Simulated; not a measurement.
# Sc2SnS: one candidate of a structure search, part 2 of 3

The task: take a trial cell of Sc2SnS to zero force and stress.

DFT PBE, scalar-relativistic, plane waves, PAW.

## 3. Rough relaxation on the coarse mesh

Input file input.yaml:

```yaml
crystal:
  lattice:
    - [3.94083912, 0.0, 0.0]
    - [-1.97041956, 3.41286679, 0.0]
    - [0.0, 0.0, 5.42400666]
  atoms:
    - { symbol: Sc, position: [0.66666667, 0.33333333, 0.23633599] }
    - { symbol: Sc, position: [0.66666667, 0.33333333, 0.76366401] }
    - { symbol: Sn, position: [0.0, 0.0, 0.5] }
    - { symbol: S, position: [0.33333333, 0.66666667, 0.0] }
basis:
  ecutwfc: 420
kpoints:
  mp_grid: { grid: [6, 6, 4] }
hamiltonian:
  xc: pbe
scf:
  occupations: { method: gaussian, width: 0.1 }
  lower_state_search: "off"
output:
  forces: true
  stress: true
  eigenvalues: true
relax:
  adjacent_minimum: "off"
  f_tol: 0.04
  max_steps: 70
  cell: { stress_tol: 0.4 }
```

Command:

```
dft run input.yaml --threads 1 --pin off --max-ram 2560MiB --backend cpu --events-out ev --progress --plain --runs-dir out
```

The program printed:

```text
Warning: RAYON_NUM_THREADS=1 ignored (pool sized by the plan → 1); use --threads N
Engine: dft, x86_64-unknown-linux-gnu
Pseudopotentials: kind: paw
Pseudopotential: Sc, paw, valence charge 11, recommended cutoff 420 eV (normal), Sc.paw
Pseudopotential: Sn, paw, valence charge 14, recommended cutoff 420 eV (normal), Sn.paw
Pseudopotential: S, paw, valence charge 6, recommended cutoff 420 eV (normal), S.paw
Functional definition: PBE
  parameter kappa = 0.804
  parameter beta = 0.06672455060314922
  exchange = pbe_x(kappa = kappa, mu = beta*pi^2/3)
  correlation = pbe_c(beta = beta)
Crystal: 4 atoms, lattice volume = 72.950 Å³
Basis set: ecut = 420 eV, 1447 PW (Γ), exchange–correlation on 54×54×80 points (8 copies of the dense FFT grid, shifted against one another)
Bands: 26, of which v1, the nominal top of the filled ones, is band 21 counted from 1 (20 counted from 0)
Symmetry: 12 space group operations
Space group: P-6m2 (ITA 187), of the structure as read, at distance tolerance 4.2e-5 Å
k-points: 21 of 144 (time reversal used)
Non-local potential: Sc, projectors of the file, l = 0: 3, l = 1: 2, l = 2: 3, l = 3: 1
Non-local potential: Sn, projectors of the file, l = 0: 2, l = 1: 2, l = 2: 2, l = 3: 2
Non-local potential: S, projectors of the file, l = 0: 2, l = 1: 2, l = 2: 2
PAW form: soft (Blöchl's): semilocal exchange-correlation on the pseudo side does not see the compensation charge
PAW one-centre angular grid: Sc, 590 points (default); XC on 64 Gauss nodes
PAW one-centre angular grid: Sn, 590 points (default); XC on 64 Gauss nodes
PAW one-centre angular grid: S, 110 points (default); XC on 64 Gauss nodes
Initial density: superposition of atomic densities (neutral atoms: chi_scale 0, normalization atom), corrected by the library's trained network
Initial wavefunctions: pseudopotential atomic-orbital guess
Functional: x = pbe(κ = 0.804, μ = 0.2195149727645171), c = pbe(β = 0.06672455060314922)
SCF iter   1: F=—  HF=-11199.840719 eV  |F-HF|=—  |Δ(HF+E_count)|=         —  Δρ=2.93e-3  dr2=1.07e-2  ethr=1.77e-3  ⟨swp⟩=6.0  Hψ=2444  notcnv=0
preconditioner: auto → Resta (q_TF=auto, 2.488 Å⁻¹)  ε∞=4.1  [insulator: Δε(μ)=0.132 eV  Ē_g=12.650 eV  σ=0.100 eV  W_gap=0.63  n_scr=22 (ndim 8)  ℏωp=22.2 eV  f_vac=0.000  D(μ)=1.52/eV (n_scr^D=8)  ε∞_Penn≈4.1]
SCF iter   2: F=—  HF=-11199.838692 eV  |F-HF|=—  |Δ(HF+E_count)|=   2.03e-3  Δρ=1.51e-3  dr2=2.13e-3  ethr=2.56e-5  ⟨swp⟩=2.0  Hψ=790  notcnv=0
SCF iter   3: F=—  HF=-11199.838626 eV  |F-HF|=—  |Δ(HF+E_count)|=   6.62e-5  Δρ=3.90e-4  dr2=1.62e-4  ethr=5.07e-6  ⟨swp⟩=2.0  Hψ=675  notcnv=0
SCF iter   4: F=—  HF=-11199.838643 eV  |F-HF|=—  |Δ(HF+E_count)|=   1.68e-5  Δρ=9.34e-5  dr2=7.15e-6  ethr=3.86e-7  ⟨swp⟩=2.0  Hψ=676  notcnv=0  defer=2
SCF iter   5: F=—  HF=-11199.838673 eV  |F-HF|=—  |Δ(HF+E_count)|=   2.96e-5  Δρ=4.14e-5  dr2=1.99e-6  ethr=1.70e-8  ⟨swp⟩=2.6  Hψ=852  notcnv=0  defer=2
SCF iter   6: F=—  HF=-11199.838673 eV  |F-HF|=—  |Δ(HF+E_count)|=   5.01e-8  Δρ=1.25e-5  dr2=1.54e-7  ethr=4.73e-9  ⟨swp⟩=3.0  Hψ=990  notcnv=0  defer=2
SCF iter   7: F=-11199.838673 eV  HF=-11199.838673 eV  |F-HF|=3.56e-9  |Δ(HF+E_count)|=   3.81e-8  Δρ=2.99e-6  dr2=6.76e-9  ethr=2.38e-10  ⟨swp⟩=6.9  Hψ=2004  notcnv=0
SCF 1 converged in 7 iterations: F = -11199.838673 eV  dr2 = 6.76e-9
relax step   1: F+E_penalty+E_count = -11199.83867261 eV  Δ(F+E_penalty+E_count) = +0.000e0 eV  max|allowed force component| = 5.107e-1 eV/Å  Δτ_max = 0.0000 Å  P = +25.893 GPa  Ω = 72.950 Å³  (7 SCF iters, dr2 threshold 1.00e-7 eV, accepted)
Crystal: 4 atoms, lattice volume = 78.755 Å³
Basis set: ecut = 420 eV, 1543 PW (Γ), exchange–correlation on 54×54×80 points (8 copies of the dense FFT grid, shifted against one another)
Initial density: handed on by an earlier stage of this run
Initial wavefunctions: those handed on with the density
iter 1 solved again at ethr=3.02e-4 eV; its pass at ethr=3.10e-3 eV (dr2=1.27e-1 eV) is discarded
SCF iter   1: F=—  HF=-11200.870308 eV  |F-HF|=—  |Δ(HF+E_count)|=         —  Δρ=8.40e-3  dr2=1.28e-1  ethr=3.02e-4  ⟨swp⟩=1.0  Hψ=3256  notcnv=0
preconditioner: auto → Kerker (q_TF=auto, 2.457 Å⁻¹)  [metal: Δε(μ)=0.059 eV  Ē_g=12.585 eV  σ=0.100 eV  W_gap=0.32  n_scr=22 (ndim 8)  ℏωp=21.3 eV  f_vac=0.000  D(μ)=3.32/eV (n_scr^D=22)]
SCF iter   2: F=—  HF=-11200.846659 eV  |F-HF|=—  |Δ(HF+E_count)|=   2.36e-2  Δρ=3.95e-3  dr2=3.68e-2  ethr=3.02e-4  ⟨swp⟩=2.0  Hψ=728  notcnv=0
SCF iter   3: F=—  HF=-11200.838188 eV  |F-HF|=—  |Δ(HF+E_count)|=   8.47e-3  Δρ=1.55e-3  dr2=7.13e-3  ethr=8.77e-5  ⟨swp⟩=2.0  Hψ=609  notcnv=0
SCF iter   4: F=—  HF=-11200.836468 eV  |F-HF|=—  |Δ(HF+E_count)|=   1.72e-3  Δρ=4.44e-4  dr2=3.62e-4  ethr=1.70e-5  ⟨swp⟩=2.0  Hψ=702  notcnv=0
SCF iter   5: F=—  HF=-11200.836507 eV  |F-HF|=—  |Δ(HF+E_count)|=   3.90e-5  Δρ=1.43e-4  dr2=2.74e-5  ethr=8.63e-7  ⟨swp⟩=2.0  Hψ=695  notcnv=0
SCF iter   6: F=—  HF=-11200.836511 eV  |F-HF|=—  |Δ(HF+E_count)|=   3.83e-6  Δρ=4.35e-5  dr2=2.96e-6  ethr=6.52e-8  ⟨swp⟩=2.0  Hψ=709  notcnv=0
SCF iter   7: F=—  HF=-11200.836511 eV  |F-HF|=—  |Δ(HF+E_count)|=   4.75e-7  Δρ=1.79e-5  dr2=4.22e-7  ethr=9.52e-10  ⟨swp⟩=7.0  Hψ=2410  notcnv=0
SCF iter   8: F=-11200.836511 eV  HF=-11200.836511 eV  |F-HF|=1.29e-8  |Δ(HF+E_count)|=   3.26e-8  Δρ=6.10e-6  dr2=2.87e-8  ethr=9.52e-10  ⟨swp⟩=4.4  Hψ=1817  notcnv=0
SCF 2 converged in 8 iterations: F = -11200.836511 eV  dr2 = 2.87e-8
relax step   2: F+E_penalty+E_count = -11200.83651116 eV  Δ(F+E_penalty+E_count) = -9.978e-1 eV  max|allowed force component| = 3.870e-1 eV/Å  Δτ_max = 0.0275 Å  P = +14.284 GPa  Ω = 78.755 Å³  energy of the carried Pulay correction = -1.291e-3 eV  (8 SCF iters, dr2 threshold 4.00e-7 eV, accepted)
Crystal: 4 atoms, lattice volume = 83.036 Å³
Basis set: ecut = 420 eV, 1627 PW (Γ), exchange–correlation on 54×54×80 points (8 copies of the dense FFT grid, shifted against one another)
iter 1 solved again at ethr=1.71e-4 eV; its pass at ethr=3.10e-3 eV (dr2=7.18e-2 eV) is discarded
SCF iter   1: F=—  HF=-11201.464777 eV  |F-HF|=—  |Δ(HF+E_count)|=         —  Δρ=6.44e-3  dr2=7.27e-2  ethr=1.71e-4  ⟨swp⟩=1.0  Hψ=3348  notcnv=0
preconditioner: auto → Resta (q_TF=auto, 2.435 Å⁻¹)  ε∞=3.8  [insulator: Δε(μ)=0.100 eV  Ē_g=12.468 eV  σ=0.100 eV  W_gap=0.52  n_scr=22 (ndim 8)  ℏωp=20.8 eV  f_vac=0.000  D(μ)=2.79/eV (n_scr^D=22)  ε∞_Penn≈3.8]
SCF iter   2: F=—  HF=-11201.449728 eV  |F-HF|=—  |Δ(HF+E_count)|=   1.50e-2  Δρ=2.28e-3  dr2=8.55e-3  ethr=1.71e-4  ⟨swp⟩=2.0  Hψ=745  notcnv=0
preconditioner: auto → Kerker (q_TF=auto, 2.435 Å⁻¹)  [metal: Δε(μ)=0.060 eV  Ē_g=12.374 eV  σ=0.100 eV  W_gap=0.33  n_scr=22 (ndim 8)  ℏωp=20.8 eV  f_vac=0.000  D(μ)=2.84/eV (n_scr^D=22)]
SCF iter   3: F=—  HF=-11201.447758 eV  |F-HF|=—  |Δ(HF+E_count)|=   1.97e-3  Δρ=8.35e-4  dr2=1.19e-3  ethr=2.04e-5  ⟨swp⟩=2.0  Hψ=675  notcnv=0
SCF iter   4: F=—  HF=-11201.447543 eV  |F-HF|=—  |Δ(HF+E_count)|=   2.15e-4  Δρ=2.01e-4  dr2=1.35e-4  ethr=2.82e-6  ⟨swp⟩=2.0  Hψ=692  notcnv=0
SCF iter   5: F=—  HF=-11201.447564 eV  |F-HF|=—  |Δ(HF+E_count)|=   2.04e-5  Δρ=7.01e-5  dr2=7.53e-6  ethr=3.22e-7  ⟨swp⟩=2.0  Hψ=692  notcnv=0
SCF iter   6: F=—  HF=-11201.447564 eV  |F-HF|=—  |Δ(HF+E_count)|=   8.04e-8  Δρ=2.74e-5  dr2=1.17e-6  ethr=1.79e-8  ⟨swp⟩=2.0  Hψ=812  notcnv=0
SCF iter   7: F=-11201.447564 eV  HF=-11201.447564 eV  |F-HF|=1.43e-8  |Δ(HF+E_count)|=   1.36e-7  Δρ=9.20e-6  dr2=1.35e-7  ethr=9.52e-10  ⟨swp⟩=6.4  Hψ=2239  notcnv=0
SCF 3 converged in 7 iterations: F = -11201.447564 eV  dr2 = 1.35e-7
relax step   3: F+E_penalty+E_count = -11201.44756400 eV  Δ(F+E_penalty+E_count) = -6.111e-1 eV  max|allowed force component| = 1.536e-1 eV/Å  Δτ_max = 0.0080 Å  P = +7.986 GPa  Ω = 83.036 Å³  energy of the carried Pulay correction = -2.183e-3 eV  (7 SCF iters, dr2 threshold 4.00e-7 eV, accepted)
[... from here on, the SCF cycles and remarks between the steps are left out ...]
relax step   4: F+E_penalty+E_count = -11201.84612076 eV  Δ(F+E_penalty+E_count) = -3.986e-1 eV  max|allowed force component| = 1.395e-2 eV/Å  Δτ_max = 0.0010 Å  P = +3.954 GPa  Ω = 86.005 Å³  energy of the carried Pulay correction = -2.773e-3 eV  (7 SCF iters, dr2 threshold 4.00e-7 eV, accepted)
relax step   5: F+E_penalty+E_count = -11202.09558602 eV  Δ(F+E_penalty+E_count) = -2.495e-1 eV  max|allowed force component| = 4.551e-2 eV/Å  Δτ_max = 0.0091 Å  P = +1.440 GPa  Ω = 87.572 Å³  energy of the carried Pulay correction = -3.076e-3 eV  (7 SCF iters, dr2 threshold 4.00e-7 eV, accepted)
relax step   6: F+E_penalty+E_count = -11202.25141295 eV  Δ(F+E_penalty+E_count) = -1.558e-1 eV  max|allowed force component| = 2.361e-1 eV/Å  Δτ_max = 0.0153 Å  P = -0.013 GPa  Ω = 87.608 Å³  energy of the carried Pulay correction = -3.083e-3 eV  (7 SCF iters, dr2 threshold 4.00e-7 eV, accepted)
relax step   7: F+E_penalty+E_count = -11202.36595070 eV  Δ(F+E_penalty+E_count) = -1.145e-1 eV  max|allowed force component| = 4.518e-1 eV/Å  Δτ_max = 0.0344 Å  P = -0.978 GPa  Ω = 86.087 Å³  energy of the carried Pulay correction = -2.789e-3 eV  (8 SCF iters, dr2 threshold 4.00e-7 eV, accepted)
relax step   8: F+E_penalty+E_count = -11202.40079215 eV  Δ(F+E_penalty+E_count) = -3.484e-2 eV  max|allowed force component| = 2.034e-1 eV/Å  Δτ_max = 0.0691 Å  P = -0.145 GPa  Ω = 82.756 Å³  energy of the carried Pulay correction = -2.126e-3 eV  (8 SCF iters, dr2 threshold 4.00e-7 eV, accepted)
relax step   9: F+E_penalty+E_count = -11202.42436647 eV  Δ(F+E_penalty+E_count) = -2.357e-2 eV  max|allowed force component| = 9.631e-2 eV/Å  Δτ_max = 0.0278 Å  P = -0.263 GPa  Ω = 84.007 Å³  energy of the carried Pulay correction = -2.378e-3 eV  (7 SCF iters, dr2 threshold 4.00e-7 eV, accepted)
relax step  10: F+E_penalty+E_count = -11202.42548706 eV  Δ(F+E_penalty+E_count) = -1.121e-3 eV  max|allowed force component| = 4.194e-2 eV/Å  Δτ_max = 0.0093 Å  P = +0.139 GPa  Ω = 83.546 Å³  energy of the carried Pulay correction = -2.286e-3 eV  (6 SCF iters, dr2 threshold 4.00e-7 eV, accepted)
relax step  11: F+E_penalty+E_count = -11202.42565083 eV  Δ(F+E_penalty+E_count) = -1.638e-4 eV  max|allowed force component| = 1.500e-4 eV/Å  Δτ_max = 0.0026 Å  P = -0.003 GPa  Ω = 83.679 Å³  energy of the carried Pulay correction = -2.312e-3 eV  (6 SCF iters, dr2 threshold 1.10e-7 eV, accepted)
relax step  12: F+E_penalty+E_count = -11202.56733386 eV  Δ(F+E_penalty+E_count) = -1.417e-1 eV  max|allowed force component| = 2.236e-2 eV/Å  Δτ_max = 0.0000 Å  P = +2.106 GPa  Ω = 83.679 Å³  stress off target by 5.84e0 GPa  SCF on the basis re-selected at this cell (its energy is not comparable with the rows above)  (7 SCF iters)
relax step  13: F+E_penalty+E_count = -11202.62466397 eV  Δ(F+E_penalty+E_count) = -5.733e-2 eV  max|allowed force component| = 6.673e-2 eV/Å  Δτ_max = 0.0111 Å  P = +0.637 GPa  Ω = 84.629 Å³  energy of the carried Pulay correction = -1.412e-4 eV  (6 SCF iters, dr2 threshold 4.00e-7 eV, accepted)
relax step  14: F+E_penalty+E_count = -11202.66339147 eV  Δ(F+E_penalty+E_count) = -3.873e-2 eV  max|allowed force component| = 1.255e-2 eV/Å  Δτ_max = 0.0031 Å  P = +0.497 GPa  Ω = 84.022 Å³  energy of the carried Pulay correction = -3.349e-5 eV  (6 SCF iters, dr2 threshold 4.00e-7 eV, accepted)
relax step  15: F+E_penalty+E_count = -11202.67348687 eV  Δ(F+E_penalty+E_count) = -1.010e-2 eV  max|allowed force component| = 2.491e-3 eV/Å  Δτ_max = 0.0079 Å  P = +0.303 GPa  Ω = 83.491 Å³  energy of the carried Pulay correction = +6.479e-5 eV  (7 SCF iters, dr2 threshold 4.00e-7 eV, accepted)
relax step  16: F+E_penalty+E_count = -11202.67786335 eV  Δ(F+E_penalty+E_count) = -4.376e-3 eV  max|allowed force component| = 1.185e-2 eV/Å  Δτ_max = 0.0018 Å  P = -0.307 GPa  Ω = 84.415 Å³  energy of the carried Pulay correction = -8.716e-5 eV  (6 SCF iters, dr2 threshold 4.00e-7 eV, accepted)
relax step  17: F+E_penalty+E_count = -11202.67867277 eV  Δ(F+E_penalty+E_count) = -8.094e-4 eV  max|allowed force component| = 4.519e-3 eV/Å  Δτ_max = 0.0008 Å  P = +0.017 GPa  Ω = 83.990 Å³  energy of the carried Pulay correction = -1.878e-5 eV  (6 SCF iters, dr2 threshold 4.00e-7 eV, accepted)
Basis set: ecut = 420 eV, 1627 PW (Γ), exchange–correlation on 48×48×108 points (8 copies of the dense FFT grid, shifted against one another)
iter 1 solved again at ethr=3.69e-8 eV; its pass at ethr=3.10e-3 eV (dr2=1.55e-5 eV) is discarded
SCF iter   1: F=—  HF=-11202.678787 eV  |F-HF|=—  |Δ(HF+E_count)|=         —  Δρ=7.24e-5  dr2=5.10e-7  ethr=3.69e-8  ⟨swp⟩=3.5  Hψ=3906  notcnv=0
preconditioner: auto → Kerker (q_TF=auto, 2.431 Å⁻¹)  [metal: Δε(μ)=0.053 eV  Ē_g=6.511 eV  σ=0.100 eV  W_gap=0.27  n_scr=22 (ndim 8)  ℏωp=16.2 eV  f_vac=0.000  D(μ)=2.98/eV (n_scr^D=24)]
SCF iter   2: F=—  HF=-11202.678852 eV  |F-HF|=—  |Δ(HF+E_count)|=   6.48e-5  Δρ=3.81e-5  dr2=1.41e-7  ethr=1.21e-9  ⟨swp⟩=2.1  Hψ=737  notcnv=0
iter 3 did not close the SCF: its close was put off for the readings that it lacked (scf_convergence_deferred on its scf_iter line)
SCF iter   3: F=-11202.678853 eV  HF=-11202.678853 eV  |F-HF|=8.31e-10  |Δ(HF+E_count)|=   6.11e-7  Δρ=2.19e-6  dr2=1.88e-9  ethr=3.36e-10  ⟨swp⟩=2.0  Hψ=941  notcnv=0
iter 4 did not close the SCF: its close was put off for the readings that it lacked (scf_convergence_deferred on its scf_iter line)
SCF iter   4: F=-11202.678853 eV  HF=-11202.678853 eV  |F-HF|=1.78e-10  |Δ(HF+E_count)|=   1.48e-9  Δρ=3.35e-7  dr2=3.03e-10  ethr=4.48e-12  ⟨swp⟩=2.0  Hψ=698  notcnv=0
iter 5 did not close the SCF: its close was put off for the readings that it lacked (scf_convergence_deferred on its scf_iter line)
SCF iter   5: F=-11202.678853 eV  HF=-11202.678853 eV  |F-HF|=2.91e-11  |Δ(HF+E_count)|=  1.82e-11  Δρ=1.28e-7  dr2=4.65e-11  ethr=1.00e-12  ⟨swp⟩=1.8  Hψ=579  notcnv=0
SCF iter   6: F=-11202.678853 eV  HF=-11202.678853 eV  |F-HF|=1.82e-12  |Δ(HF+E_count)|=  7.28e-12  Δρ=4.24e-8  dr2=3.27e-12  ethr=1.00e-12  ⟨swp⟩=2.0  Hψ=1326  notcnv=0
SCF 18 converged in 6 iterations: F = -11202.678853 eV  dr2 = 3.27e-12
relax step  18: F+E_penalty+E_count = -11202.67885260 eV  Δ(F+E_penalty+E_count) = -1.798e-4 eV  max|allowed force component| = 4.752e-3 eV/Å  Δτ_max = 0.0000 Å  P = +0.016 GPa  Ω = 83.990 Å³  stress off target by 2.60e-2 GPa  SCF on the basis re-selected at this cell (its energy is not comparable with the rows above)  (6 SCF iters)
basis re-selected at this cell: Δ(F+E_penalty+E_count) = -1.798e-4 eV, ΔP = -0.001 GPa vs the last step (what re-selecting the basis moved, of the pressure what is left beyond the Pulay correction that the steps carried, after the strain that the cell walked since its last selection, with what the two solves' SCF thresholds leave and, on support functions, any second-order correction that the steps lacked; it is no measure of the basis error at this ecutwfc). The dense FFT grid was sized anew with the basis: this SCF ran on 24×24×54 points, the steps before it on 25×25×48, so part of this shift can come from that change (see relax.cell in the input reference). This SCF's stress stands 2.60e-2 GPa from its target on what of the cell is left free (relax.cell.stress_tol is 4.00e-1 GPa) and its largest allowed force component is 4.75e-3 eV/Å (relax.f_tol is 4.00e-2 eV/Å): within both
SCF converged after 6 iterations
Free energy (F): -11202.678853 eV
Harris-Foulkes:  -11202.678853 eV  (|F-HF|=1.82e-12)
Internal energy: -11202.663941 eV  (E = F + TS)
E sigma→0 (E₀):  -11202.671397 eV
Entropy (-TS):   -0.014911 eV (-3.728 meV/atom)
Fermi energy:    11.364799 eV
--- Per-component energies (eV) ---
  E_band       = -359.974478
  E_kinetic    = 822.101062
  E_local      = -2537.668628  (includes V_loc(G=0)·N_el)
  E_nonlocal   = 161.616824
  E_hartree    = 1117.601944
  E_xc         = -691.420086
  E_vxc        = -446.201525  (∫ρ·V_xc dr)
  E_paw        = -6649.235965  (= ΣΔE_a)
  E_vpaw       = -595.026109  (= ΣTr[D̂ρ^β])
  E_aug_tail   = 0.000022  (compensation charges beyond the density's cutoff)
  E_ewald      = -3425.659115
  E_smearing   = -0.014911  (= −TS)
  E_closure    = -0.000000  (closes the sum)
  Σ components = -11202.678853   (vs F -11202.678853, Δ=0.00e0)
--- Forces (eV/Å), atoms counted from 1 ---
  atom   1  Sc     0.00000000     0.00000000    -0.00475217
  atom   2  Sc    -0.00000000     0.00000000     0.00475217
  atom   3  Sn     0.00000000    -0.00000000    -0.00000000
  atom   4  S      0.00000000     0.00000000     0.00000000
  max |Σ_I F_I| component: 4.63e-17 eV/Å
--- Stress (GPa, compression-positive) ---
        0.025971       0.000000       0.000000
        0.000000       0.025971      -0.000000
        0.000000      -0.000000      -0.004160
  P = ⅓ Tr σ = 0.0159 GPa (0.159 kbar)
--- Band table (eV; the first three rows and the last of 21) ---
  k-point 0: bands = ["-38.5145", "-38.5017", "-17.2237", "-17.1291", "-17.1291", "-17.1144", "-17.1144", "-17.0645", "-9.9547", "-9.9547", "-9.8529", "-9.8476", "-9.8476", "-3.2608", "2.0537", "4.9901", "8.0123", "8.0123", "9.2486", "10.1936", "12.1445", "12.1445", "12.4096", "12.4096", "13.3604", "13.5910"]
  k-point 1: bands = ["-38.5144", "-38.5018", "-17.2204", "-17.1291", "-17.1291", "-17.1144", "-17.1144", "-17.0679", "-9.9547", "-9.9547", "-9.8529", "-9.8476", "-9.8476", "-3.2558", "1.9686", "5.3216", "8.0198", "8.0198", "8.3716", "10.8297", "12.0325", "12.0325", "12.4282", "12.4282", "13.0744", "13.4778"]
  k-point 2: bands = ["-38.5143", "-38.5019", "-17.2169", "-17.1291", "-17.1291", "-17.1144", "-17.1144", "-17.0715", "-9.9547", "-9.9547", "-9.8529", "-9.8476", "-9.8476", "-3.2508", "1.8912", "5.7607", "7.6593", "8.0274", "8.0274", "11.2023", "11.9356", "11.9356", "12.4470", "12.4470", "12.8630", "13.4212"]
  k-point 20: bands = ["-38.4967", "-38.4848", "-17.2537", "-17.2351", "-17.2237", "-17.2166", "-17.1718", "-17.0436", "-9.9104", "-9.9078", "-9.8785", "-9.8748", "-9.7928", "-2.3690", "5.2977", "5.5806", "6.0105", "6.4548", "8.6868", "8.7799", "9.5794", "11.3649", "12.0424", "13.0092", "13.6135", "13.6455"]
--- Relaxed structure (16 steps of the walk, 16 accepted, 2 SCFs on fresh bases) ---
  F+E_penalty+E_count = -11202.67885260 eV   max|allowed force component| = 4.752e-3 eV/Å   (the final SCF, on the basis selected at the relaxed cell)
  cell:  # Å, volume = 83.9904 Å³
    - [3.539893259315495, -2.2256966303276727e-17, -2.371181677559812e-17]
    - [-1.7699466296577475, 3.0656374892525142, 1.1855908387799055e-17]
    - [-3.263595599769712e-17, -1.024375545456875e-32, 7.739603177211247]
  atoms:
    - { symbol: Sc, position: [0.6666666666666667, 0.3333333333333333, 0.20924860445599744] }
    - { symbol: Sc, position: [0.6666666666666667, 0.3333333333333333, 0.790751395544003] }
    - { symbol: Sn, position: [1.8503717111551798e-17, -9.251858504077114e-18, 0.5000000000000001] }
    - { symbol: S, position: [0.3333333333333333, 0.6666666666666666, -1.998895356233791e-20] }
```

It took 3.2 min on 1 thread of Intel Xeon at 2.50GHz (Skylake/Cascade Lake), shared host; peak memory 0.38 GiB.

Step by step:

```csv
step,energy from step 1 (eV/cell),largest force component (eV/Å),pressure (GPa),volume (Å³)
1,0.0000,0.5107,25.89,72.95
2,-0.9978,0.3870,14.28,78.75
3,-1.6089,0.1536,7.99,83.04
4,-2.0074,0.0140,3.95,86.00
5,-2.2569,0.0455,1.44,87.57
6,-2.4127,0.2361,-0.01,87.61
7,-2.5273,0.4518,-0.98,86.09
8,-2.5621,0.2034,-0.14,82.76
9,-2.5857,0.0963,-0.26,84.01
10,-2.5868,0.0419,0.14,83.55
11,-2.5870,0.0001,0.00,83.68
12,-2.7287,0.0224,2.11,83.68
13,-2.7860,0.0667,0.64,84.63
14,-2.8247,0.0125,0.50,84.02
15,-2.8348,0.0025,0.30,83.49
16,-2.8392,0.0118,-0.31,84.41
17,-2.8400,0.0045,0.02,83.99
18,-2.8402,0.0048,0.02,83.99
```

Step 1 is the start. Steps 12, 18 each repeat the geometry before them on a plane-wave basis chosen anew, so the energy can jump there without any move.

|  | before | after | change |
| --- | --- | --- | --- |
| a (Å) | 3.941 | 3.540 | -10.2 % |
| b (Å) | 3.941 | 3.540 | -10.2 % |
| c (Å) | 5.424 | 7.740 | +42.7 % |
| volume (Å³/atom) | 18.24 | 21.00 | +15.1 % |
| shortest distance (Å) | 2.564 | 2.608 | +1.7 % |
| space group (0.01 Å) | P-6m2 | P-6m2 | same |

Forces and stress were held to the start's 12 operations: a distortion of lower symmetry was not tested.

(Continued in part 3 of 3.)
